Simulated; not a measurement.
# CSO: lattice vibrations and screening, part 3 of 4

Aim: for CSO, relax the cell, relax to small forces and stress and compute the phonons at Γ and, if it has a gap, its response to an electric field.

DFT r2SCAN+D3(BJ), scalar-relativistic, plane waves, PAW.

## (4) Relaxing cell and atoms

Input file input.yaml:

```yaml
crystal:
  lattice:
    - [3.0329074569, 1.7510499367, 1.946987966]
    - [-3.0329074569, 1.7510499367, 1.946987966]
    - [0.0, -3.5020998733, 1.9469879661]
  atoms:
    - { symbol: C, position: [0.7994311548, 0.7994311548, 0.7994311548] }
    - { symbol: S, position: [0.5328536104, 0.5328536104, 0.5328536104] }
    - { symbol: O, position: [0.9979152348, 0.9979152348, 0.9979152348] }
basis:
  ecutwfc: 500
kpoints:
  mp_grid: { grid: [6, 6, 6] }
hamiltonian:
  xc: r2scan
  dispersion: d3bj
scf:
  occupations: { method: gaussian, width: 0.02 }
output:
  forces: true
  stress: true
  eigenvalues: true
relax:
  adjacent_minimum: "off"
  f_tol: 0.005
  max_steps: 80
  cell: { stress_tol: 0.05 }
```

The run is started by

```console
$ dft run input.yaml --threads 4 --pin off --max-ram 10240MiB --backend cpu --events-out ev --progress --plain --runs-dir out
```

What it wrote:

```text
Warning: the engine holds no damping parameters fitted to this dispersion correction and functional, so the run takes those fitted to r2scan beside the three-body term, which d3bj leaves out (hamiltonian.dispersion, under Limitations)
Warning: RAYON_NUM_THREADS=4 ignored (pool sized by the plan → 4); use --threads N
Engine: dft, x86_64-unknown-linux-gnu
Pseudopotentials: kind: paw
Pseudopotential: C, paw, valence charge 4, recommended cutoff 500 eV (meta_gga), C.paw
Pseudopotential: S, paw, valence charge 6, recommended cutoff 500 eV (meta_gga), S.paw
Pseudopotential: O, paw, valence charge 6, recommended cutoff 500 eV (meta_gga), O.paw
Functional definition: r2SCAN
  parameter k0 = 0.174
  parameter k1 = 0.065
  parameter a1 = 4.9479
  exchange = r2scan_x(k0 = k0, k1 = k1, a1 = a1)
  correlation = r2scan_c
Crystal: 3 atoms, lattice volume = 62.040 Å³
Basis set: ecut = 500 eV, 1561 PW (Γ), exchange–correlation on 120×120×120 points (64 copies of the dense FFT grid, shifted against one another)
Bands: 12, of which v1, the nominal top of the filled ones, is band 8 counted from 1 (7 counted from 0)
Symmetry: 6 space group operations
Space group: R3m (ITA 160), of the structure as read, at distance tolerance 4.0e-5 Å
k-points: 32 of 216 (time reversal used)
Non-local potential: C, projectors of the file, l = 0: 2, l = 1: 2, l = 2: 1
Non-local potential: S, projectors of the file, l = 0: 2, l = 1: 2, l = 2: 2
Non-local potential: O, projectors of the file, l = 0: 2, l = 1: 2, l = 2: 1
PAW form: soft (Blöchl's): semilocal exchange-correlation on the pseudo side does not see the compensation charge
PAW frozen core: C, regenerated for the run's functional (the file was generated under x = pbe(κ = 0.804, μ = 0.2195149727645171), c = pbe(β = 0.06672455060314922))
PAW frozen core: S, regenerated for the run's functional (the file was generated under x = pbe(κ = 0.804, μ = 0.2195149727645171), c = pbe(β = 0.06672455060314922))
PAW frozen core: O, regenerated for the run's functional (the file was generated under x = pbe(κ = 0.804, μ = 0.2195149727645171), c = pbe(β = 0.06672455060314922))
PAW one-centre angular grid: C, 302 points (default); XC on 239 of its mesh's 2573 points in the sphere
PAW one-centre angular grid: S, 302 points (default); XC on 160 Gauss nodes
PAW one-centre angular grid: O, 302 points (default); XC on 160 Gauss nodes
Initial density: superposition of atomic densities (neutral atoms: chi_scale 0, normalization atom), corrected by the library's trained network
Initial wavefunctions: pseudopotential atomic-orbital guess
Functional: x = r2scan, c = r2scan; τ floored in thin density (d = 2e-4 eV/Å³)
SCF iter   1: F=—  HF=-1725.246112 eV  |F-HF|=—  |Δ(HF+E_count)|=         —  Δρ=1.02e-2  dr2=8.85e-2  dr2_τ=3.29e-1  ethr=1.77e-3  ⟨swp⟩=6.0  Hψ=2812  notcnv=0
preconditioner: auto → none  [insulator: Δε(μ)=5.161 eV  Ē_g=12.381 eV  σ=0.020 eV  W_gap=1.00  n_scr=12 (ndim 8)  ℏωp=17.6 eV  f_vac=0.082  D(μ)=0.00/eV (n_scr^D=0)  ε∞_Penn≈3.0]
SCF iter   2: F=—  HF=-1725.250968 eV  |F-HF|=—  |Δ(HF+E_count)|=   4.86e-3  Δρ=6.25e-3  dr2=2.97e-2  dr2_τ=6.33e-3  ethr=5.53e-4  ⟨swp⟩=3.4  Hψ=1031  notcnv=0
SCF iter   3: F=—  HF=-1725.242868 eV  |F-HF|=—  |Δ(HF+E_count)|=   8.10e-3  Δρ=2.18e-3  dr2=1.21e-3  dr2_τ=9.70e-5  ethr=1.86e-4  ⟨swp⟩=2.0  Hψ=706  notcnv=0
SCF iter   4: F=—  HF=-1725.241315 eV  |F-HF|=—  |Δ(HF+E_count)|=   1.55e-3  Δρ=6.58e-4  dr2=2.09e-4  dr2_τ=2.35e-5  ethr=7.56e-6  ⟨swp⟩=2.9  Hψ=751  notcnv=0
SCF iter   5: F=—  HF=-1725.241257 eV  |F-HF|=—  |Δ(HF+E_count)|=   5.86e-5  Δρ=3.80e-4  dr2=8.49e-5  dr2_τ=1.13e-5  ethr=1.31e-6  ⟨swp⟩=2.1  Hψ=607  notcnv=0
SCF iter   6: F=—  HF=-1725.241237 eV  |F-HF|=—  |Δ(HF+E_count)|=   2.02e-5  Δρ=1.29e-4  dr2=8.27e-6  dr2_τ=3.36e-7  ethr=5.31e-7  ⟨swp⟩=1.5  Hψ=480  notcnv=0
SCF iter   7: F=—  HF=-1725.241234 eV  |F-HF|=—  |Δ(HF+E_count)|=   2.26e-6  Δρ=2.90e-5  dr2=3.95e-7  dr2_τ=1.50e-8  ethr=5.17e-8  ⟨swp⟩=2.2  Hψ=588  notcnv=0
SCF iter   8: F=-1725.241234 eV  HF=-1725.241234 eV  |F-HF|=9.52e-10  |Δ(HF+E_count)|=   5.67e-8  Δρ=3.91e-6  dr2=6.01e-9  dr2_τ=4.71e-10  ethr=6.25e-10  ⟨swp⟩=6.0  Hψ=1980  notcnv=0
SCF 1 converged in 8 iterations: F = -1725.241234 eV  dr2 = 6.01e-9
relax step   1: F+E_penalty+E_count = -1725.24123428 eV  Δ(F+E_penalty+E_count) = +0.000e0 eV  max|allowed force component| = 2.049e-2 eV/Å  Δτ_max = 0.0000 Å  P = +0.007 GPa  Ω = 62.040 Å³  (8 SCF iters, dr2 threshold 1.00e-7 eV, accepted)
Crystal: 3 atoms, lattice volume = 62.244 Å³
Basis set: ecut = 500 eV, 1597 PW (Γ), exchange–correlation on 120×120×120 points (64 copies of the dense FFT grid, shifted against one another)
Initial density: handed on by an earlier stage of this run
Initial wavefunctions: those handed on with the density
iter 1 solved again at ethr=1.48e-7 eV; its pass at ethr=3.10e-3 eV (dr2=2.36e-5 eV) is discarded
SCF iter   1: F=—  HF=-1725.241088 eV  |F-HF|=—  |Δ(HF+E_count)|=         —  Δρ=1.95e-4  dr2=1.62e-5  dr2_τ=1.09e-4  ethr=1.48e-7  ⟨swp⟩=2.9  Hψ=2845  notcnv=0
preconditioner: auto → none  [insulator: Δε(μ)=5.127 eV  Ē_g=12.378 eV  σ=0.020 eV  W_gap=1.00  n_scr=12 (ndim 8)  ℏωp=17.6 eV  f_vac=0.073  D(μ)=0.00/eV (n_scr^D=0)  ε∞_Penn≈3.0]
SCF iter   2: F=—  HF=-1725.241235 eV  |F-HF|=—  |Δ(HF+E_count)|=   1.47e-4  Δρ=1.15e-4  dr2=6.10e-6  dr2_τ=5.34e-7  ethr=1.01e-7  ⟨swp⟩=2.0  Hψ=768  notcnv=0
SCF iter   3: F=—  HF=-1725.241235 eV  |F-HF|=—  |Δ(HF+E_count)|=   2.21e-7  Δρ=7.86e-5  dr2=1.94e-6  dr2_τ=3.46e-7  ethr=3.81e-8  ⟨swp⟩=2.2  Hψ=597  notcnv=0
SCF iter   4: F=—  HF=-1725.241235 eV  |F-HF|=—  |Δ(HF+E_count)|=   1.03e-7  Δρ=2.06e-5  dr2=1.26e-7  dr2_τ=1.72e-8  ethr=1.21e-8  ⟨swp⟩=2.4  Hψ=631  notcnv=0
SCF iter   5: F=—  HF=-1725.241235 eV  |F-HF|=—  |Δ(HF+E_count)|=   5.61e-8  Δρ=7.17e-6  dr2=3.55e-8  dr2_τ=4.94e-9  ethr=1.64e-10  ⟨swp⟩=6.4  Hψ=1908  notcnv=0
SCF iter   6: F=-1725.241235 eV  HF=-1725.241235 eV  |F-HF|=5.23e-10  |Δ(HF+E_count)|=   3.39e-9  Δρ=1.81e-6  dr2=7.28e-10  dr2_τ=6.56e-11  ethr=1.64e-10  ⟨swp⟩=5.0  Hψ=1380  notcnv=0
SCF 2 converged in 6 iterations: F = -1725.241235 eV  dr2 = 7.28e-10
relax step   2: F+E_penalty+E_count = -1725.24123536 eV  Δ(F+E_penalty+E_count) = -1.079e-6 eV  max|allowed force component| = 7.167e-3 eV/Å  Δτ_max = 0.0013 Å  P = +0.013 GPa  Ω = 62.244 Å³  energy of the carried Pulay correction = -4.727e-5 eV  (6 SCF iters, dr2 threshold 2.62e-8 eV, accepted)
Crystal: 3 atoms, lattice volume = 62.464 Å³
Basis set: ecut = 500 eV, 1621 PW (Γ), exchange–correlation on 120×120×120 points (64 copies of the dense FFT grid, shifted against one another)
iter 1 solved again at ethr=2.14e-7 eV; its pass at ethr=3.10e-3 eV (dr2=3.42e-5 eV) is discarded
SCF iter   1: F=—  HF=-1725.241026 eV  |F-HF|=—  |Δ(HF+E_count)|=         —  Δρ=1.78e-4  dr2=2.11e-5  dr2_τ=8.69e-5  ethr=2.14e-7  ⟨swp⟩=3.0  Hψ=2844  notcnv=0
preconditioner: auto → none  [insulator: Δε(μ)=5.136 eV  Ē_g=12.374 eV  σ=0.020 eV  W_gap=1.00  n_scr=12 (ndim 8)  ℏωp=17.6 eV  f_vac=0.074  D(μ)=0.00/eV (n_scr^D=0)  ε∞_Penn≈3.0]
SCF iter   2: F=—  HF=-1725.241205 eV  |F-HF|=—  |Δ(HF+E_count)|=   1.79e-4  Δρ=1.11e-4  dr2=7.50e-6  dr2_τ=8.55e-7  ethr=1.32e-7  ⟨swp⟩=2.0  Hψ=767  notcnv=0
SCF iter   3: F=—  HF=-1725.241205 eV  |F-HF|=—  |Δ(HF+E_count)|=   3.20e-7  Δρ=6.30e-5  dr2=1.20e-6  dr2_τ=2.26e-7  ethr=4.69e-8  ⟨swp⟩=2.4  Hψ=594  notcnv=0
SCF iter   4: F=—  HF=-1725.241204 eV  |F-HF|=—  |Δ(HF+E_count)|=   1.27e-6  Δρ=2.37e-5  dr2=2.80e-7  dr2_τ=2.39e-8  ethr=7.47e-9  ⟨swp⟩=2.3  Hψ=650  notcnv=0
SCF iter   5: F=—  HF=-1725.241204 eV  |F-HF|=—  |Δ(HF+E_count)|=   5.67e-8  Δρ=1.09e-5  dr2=6.90e-8  dr2_τ=7.95e-9  ethr=1.75e-9  ⟨swp⟩=2.9  Hψ=667  notcnv=0
SCF iter   6: F=-1725.241204 eV  HF=-1725.241204 eV  |F-HF|=1.93e-10  |Δ(HF+E_count)|=   2.66e-9  Δρ=2.38e-6  dr2=2.31e-9  dr2_τ=1.20e-10  ethr=2.01e-11  ⟨swp⟩=3.9  Hψ=1702  notcnv=0
SCF 3 converged in 6 iterations: F = -1725.241204 eV  dr2 = 2.31e-9
relax step   3: F+E_penalty+E_count = -1725.24120413 eV  Δ(F+E_penalty+E_count) = +3.123e-5 eV  max|allowed force component| = 2.383e-3 eV/Å  Δτ_max = 0.0008 Å  P = +0.005 GPa  Ω = 62.464 Å³  energy of the carried Pulay correction = -9.827e-5 eV  (6 SCF iters, dr2 threshold 3.21e-9 eV, accepted)
Initial wavefunctions: pseudopotential atomic-orbital guess (no wavefunctions were taken with the density)
iter 1 solved again at ethr=1.75e-6 eV; its pass at ethr=3.10e-3 eV (dr2=2.79e-4 eV) is discarded
SCF iter   1: F=—  HF=-1725.241279 eV  |F-HF|=—  |Δ(HF+E_count)|=         —  Δρ=4.82e-5  dr2=4.19e-8  dr2_τ=3.82e-8  ethr=1.75e-6  ⟨swp⟩=3.1  Hψ=3882  notcnv=0
eigensolver tolerance schedule: the retry pair's looser diagonalisation over-reported the residual by 6660.93 of it (diagonalisation noise at an unbounded share of the residual, at the tolerance the schedule requests for it); recorded, not acted on — ethr = c·dr2/N_el stays at c = 1.0e-1
preconditioner: auto → none  [insulator: Δε(μ)=5.137 eV  Ē_g=12.378 eV  σ=0.020 eV  W_gap=1.00  n_scr=12 (ndim 8)  ℏωp=17.6 eV  f_vac=0.074  D(μ)=0.00/eV (n_scr^D=0)  ε∞_Penn≈3.0]
SCF iter   2: F=—  HF=-1725.241303 eV  |F-HF|=—  |Δ(HF+E_count)|=   2.36e-5  Δρ=2.41e-5  dr2=1.24e-8  dr2_τ=1.92e-7  ethr=2.62e-10  ⟨swp⟩=3.6  Hψ=848  notcnv=0
SCF iter   3: F=—  HF=-1725.241302 eV  |F-HF|=—  |Δ(HF+E_count)|=   6.80e-7  Δρ=1.03e-5  dr2=2.55e-9  dr2_τ=3.49e-8  ethr=7.77e-11  ⟨swp⟩=2.0  Hψ=577  notcnv=0
SCF iter   4: F=—  HF=-1725.241302 eV  |F-HF|=—  |Δ(HF+E_count)|=   1.78e-7  Δρ=2.03e-6  dr2=3.06e-9  dr2_τ=6.70e-10  ethr=1.60e-11  ⟨swp⟩=2.0  Hψ=640  notcnv=0
SCF iter   5: F=—  HF=-1725.241302 eV  |F-HF|=—  |Δ(HF+E_count)|=   2.92e-9  Δρ=3.62e-7  dr2=6.74e-11  dr2_τ=1.08e-11  ethr=1.60e-11  ⟨swp⟩=2.2  Hψ=595  notcnv=0
SCF iter   6: F=-1725.241302 eV  HF=-1725.241302 eV  |F-HF|=6.37e-12  |Δ(HF+E_count)|=  1.32e-11  Δρ=1.85e-7  dr2=1.35e-11  dr2_τ=2.98e-12  ethr=1.00e-12  ⟨swp⟩=6.0  Hψ=1727  notcnv=0
SCF 4 converged in 6 iterations: F = -1725.241302 eV  dr2 = 1.35e-11
relax step   4: F+E_penalty+E_count = -1725.24130205 eV  Δ(F+E_penalty+E_count) = -9.792e-5 eV  max|allowed force component| = 2.385e-3 eV/Å  Δτ_max = 0.0000 Å  P = +0.005 GPa  Ω = 62.464 Å³  stress off target by 5.27e-3 GPa  SCF on the basis re-selected at this cell (its energy is not comparable with the rows above)  (6 SCF iters)
basis re-selected at this cell: Δ(F+E_penalty+E_count) = -9.792e-5 eV, ΔP = -0.001 GPa vs the last step (what re-selecting the basis moved, of the pressure what is left beyond the Pulay correction that the steps carried, after the strain that the cell walked since its last selection, with what the two solves' SCF thresholds leave and, on support functions, any second-order correction that the steps lacked; it is no measure of the basis error at this ecutwfc). This SCF's stress stands 5.27e-3 GPa from its target on what of the cell is left free (relax.cell.stress_tol is 5.00e-2 GPa) and its largest allowed force component is 2.38e-3 eV/Å (relax.f_tol is 5.00e-3 eV/Å): within both
SCF converged after 6 iterations
Free energy (F): -1725.241302 eV
Harris-Foulkes:  -1725.241302 eV  (|F-HF|=6.37e-12)
Internal energy: -1725.241302 eV  (E = F + TS)
E sigma→0 (E₀):  -1725.241302 eV
Fermi energy:    1.848314 eV
--- Per-component energies (eV) ---
  E_band       = -129.169924
  E_kinetic    = 365.946673
  E_local      = -940.044512  (includes V_loc(G=0)·N_el)
  E_nonlocal   = 104.573103
  E_hartree    = 316.942743
  E_xc         = -207.846761
  E_vxc        = -260.898935  (∫ρ·V_xc dr)
  E_paw        = -870.382925  (= ΣΔE_a)
  E_vpaw       = -48.807237  (= ΣTr[D̂ρ^β])
  E_aug_tail   = 0.001012  (compensation charges beyond the density's cutoff)
  E_vtau       = 16.174463  (kinetic-family band-sum trace: ∫τ·v_τ [+ j·A + Jᵃ·Aᵃ] dr)
  E_ewald      = -494.095542
  E_disp       = -0.168611  (pairwise vdW)
  E_core_change = -0.166481  (= ΣΔE_core)
  E_smearing   = -0.000000  (= −TS)
  E_closure    = -0.000000  (closes the sum)
  Σ components = -1725.241302   (vs F -1725.241302, Δ=0.00e0)
--- Forces (eV/Å), atoms counted from 1 ---
  atom   1  C      0.00000000     0.00000000     0.00044945
  atom   2  S      0.00000000    -0.00000000    -0.00237340
  atom   3  O      0.00000000     0.00000000     0.00195860
  max |Σ_I F_I| component: 3.46e-5 eV/Å
--- Stress (GPa, compression-positive) ---
        0.004620       0.000000       0.000000
       -0.000000       0.004620       0.000000
        0.000000       0.000000       0.005274
  P = ⅓ Tr σ = 0.0048 GPa (0.048 kbar)
--- Band table (eV; the first three rows and the last of 32) ---
  k-point 0: bands = ["-23.4716", "-14.9656", "-7.8437", "-5.2061", "-5.2061", "-4.9793", "-0.9633", "-0.9633", "4.4167", "4.4167", "5.6964", "8.6555"]
  k-point 1: bands = ["-23.4670", "-14.9602", "-7.7419", "-5.3794", "-5.2114", "-5.0746", "-1.0916", "-0.9042", "4.4498", "4.6085", "6.2505", "8.6164"]
  k-point 2: bands = ["-23.4579", "-14.9494", "-7.4826", "-5.7995", "-5.2314", "-5.2218", "-1.3233", "-0.7827", "4.5140", "5.0670", "7.4508", "8.5735"]
  k-point 31: bands = ["-23.4276", "-14.7953", "-7.4476", "-5.7416", "-5.7416", "-5.6401", "-1.5297", "-1.5297", "5.5873", "5.5873", "7.1718", "9.8575"]
--- Relaxed structure (3 steps of the walk, 3 accepted, 1 SCFs on fresh bases) ---
  F+E_penalty+E_count = -1725.24130205 eV   max|allowed force component| = 2.385e-3 eV/Å   (the final SCF, on the basis selected at the relaxed cell)
  cell:  # Å, volume = 62.4638 Å³
    - [3.0412077016770596, 1.755842085260059, 1.9495992275455836]
    - [-3.0412077016770596, 1.755842085260059, 1.9495992275455836]
    - [5.04374905384215e-35, -3.511684170414381, 1.9495992276408116]
  atoms:
    - { symbol: C, position: [0.7993867772628459, 0.7993867772628459, 0.799386777262846] }
    - { symbol: S, position: [0.5332261416590949, 0.5332261416590949, 0.5332261416590949] }
    - { symbol: O, position: [0.9975870810780589, 0.9975870810780589, 0.9975870810780589] }
```

Run time: 15 s. Hardware: 4 threads of Intel Xeon at 2.50GHz (Skylake/Cascade Lake), shared host; peak memory 0.51 GiB.

The steps of the relaxation:

| step | energy from step 1 (eV/cell) | largest force component (eV/Å) | pressure (GPa) | volume (Å³) |
| --- | --- | --- | --- | --- |
| 1 | 0.0000 | 0.0205 | 0.01 | 62.04 |
| 2 | 0.0000 | 0.0072 | 0.01 | 62.24 |
| 3 | 0.0000 | 0.0024 | 0.01 | 62.46 |
| 4 | -0.0001 | 0.0024 | 0.00 | 62.46 |

Step 1 is the start. Step 4 repeats the geometry before it on a plane-wave basis chosen anew for that cell, so its energy need not be comparable with the rows above.

Lengths and angles in the start's conventional setting:

|  | before | after | change |
| --- | --- | --- | --- |
| a (Å) | 6.066 | 6.082 | +0.3 % |
| b (Å) | 6.066 | 6.082 | +0.3 % |
| c (Å) | 5.841 | 5.849 | +0.1 % |
| volume (Å³/atom) | 20.68 | 20.82 | +0.7 % |
| shortest distance (Å) | 1.159 | 1.159 | 0.0 % |
| space group (0.01 Å) | R3m | R3m | same |

The run keeps the 6 symmetry operations of the start, so it could not have lowered the symmetry.

## (5) A stricter relaxation

The response runs start from a cell at rest, found with their own mesh and filling of the bands.

Input file input.yaml:

```yaml
crystal:
  lattice:
    - [3.0412077017, 1.7558420853, 1.9495992275]
    - [-3.0412077017, 1.7558420853, 1.9495992275]
    - [0.0, -3.5116841704, 1.9495992276]
  atoms:
    - { symbol: C, position: [0.7993867773, 0.7993867773, 0.7993867773] }
    - { symbol: S, position: [0.5332261417, 0.5332261417, 0.5332261417] }
    - { symbol: O, position: [0.9975870811, 0.9975870811, 0.9975870811] }
basis:
  ecutwfc: 500
kpoints:
  mp_grid: { grid: [6, 6, 6] }
hamiltonian:
  xc: r2scan
  dispersion: d3bj
scf:
  occupations: { method: fixed }
output:
  forces: true
  stress: true
  eigenvalues: true
relax:
  adjacent_minimum: "off"
  f_tol: 0.001
  max_steps: 60
  cell: { stress_tol: 0.01 }
```

The run is started by

```console
$ dft run input.yaml --threads 4 --pin off --max-ram 10240MiB --backend cpu --events-out ev --progress --plain --runs-dir out
```

What it wrote (excerpt; [...] marks lines left out):

```text
Warning: the engine holds no damping parameters fitted to this dispersion correction and functional, so the run takes those fitted to r2scan beside the three-body term, which d3bj leaves out (hamiltonian.dispersion, under Limitations)
Warning: RAYON_NUM_THREADS=4 ignored (pool sized by the plan → 4); use --threads N
[...]
[... 3 set-up lines as earlier in the session ...]
[...]
  F+E_penalty+E_count = -1725.24130241 eV   max|allowed force component| = 9.154e-4 eV/Å   (the final SCF, on the basis selected at the relaxed cell)
  cell:  # Å, volume = 62.4638 Å³
    - [3.041498545692086, 1.7560100041470104, 1.9492276041994592]
    - [-3.041498545692086, 1.7560100041470104, 1.9492276041994592]
    - [-6.0658603643646015e-34, -3.5120200081385327, 1.9492276043395338]
  atoms:
    - { symbol: C, position: [0.799391484275615, 0.799391484275615, 0.799391484275615] }
    - { symbol: S, position: [0.5331762665496536, 0.5331762665496536, 0.5331762665496534] }
    - { symbol: O, position: [0.9976322492747312, 0.9976322492747312, 0.9976322492747312] }
```

It took 12 s on 4 threads of Intel Xeon at 2.50GHz (Skylake/Cascade Lake), shared host; peak memory 0.51 GiB.

Relaxation path:

```
step  E - E(step 1) (eV/cell)  largest force component (eV/Å)  pressure (GPa)  volume (Å³)
   1                   0.0000                          0.0023            0.00        62.46
   2                   0.0000                          0.0009            0.00        62.46
   3                   0.0000                          0.0009            0.00        62.46
```

Step 1 is the start. Step 3 repeats the geometry before it on a plane-wave basis chosen anew for that cell, so its energy need not be comparable with the rows above.

Lengths and angles in the start's conventional setting:

|  | before | after | change |
| --- | --- | --- | --- |
| a (Å) | 6.082 | 6.083 | 0.0 % |
| b (Å) | 6.082 | 6.083 | 0.0 % |
| c (Å) | 5.849 | 5.848 | 0.0 % |
| volume (Å³/atom) | 20.82 | 20.82 | 0.0 % |
| shortest distance (Å) | 1.159 | 1.159 | 0.0 % |
| space group (0.01 Å) | R3m | R3m | same |

Forces and stress were held to the start's 6 operations: a distortion of lower symmetry was not tested.

(Continued in part 4 of 4.)
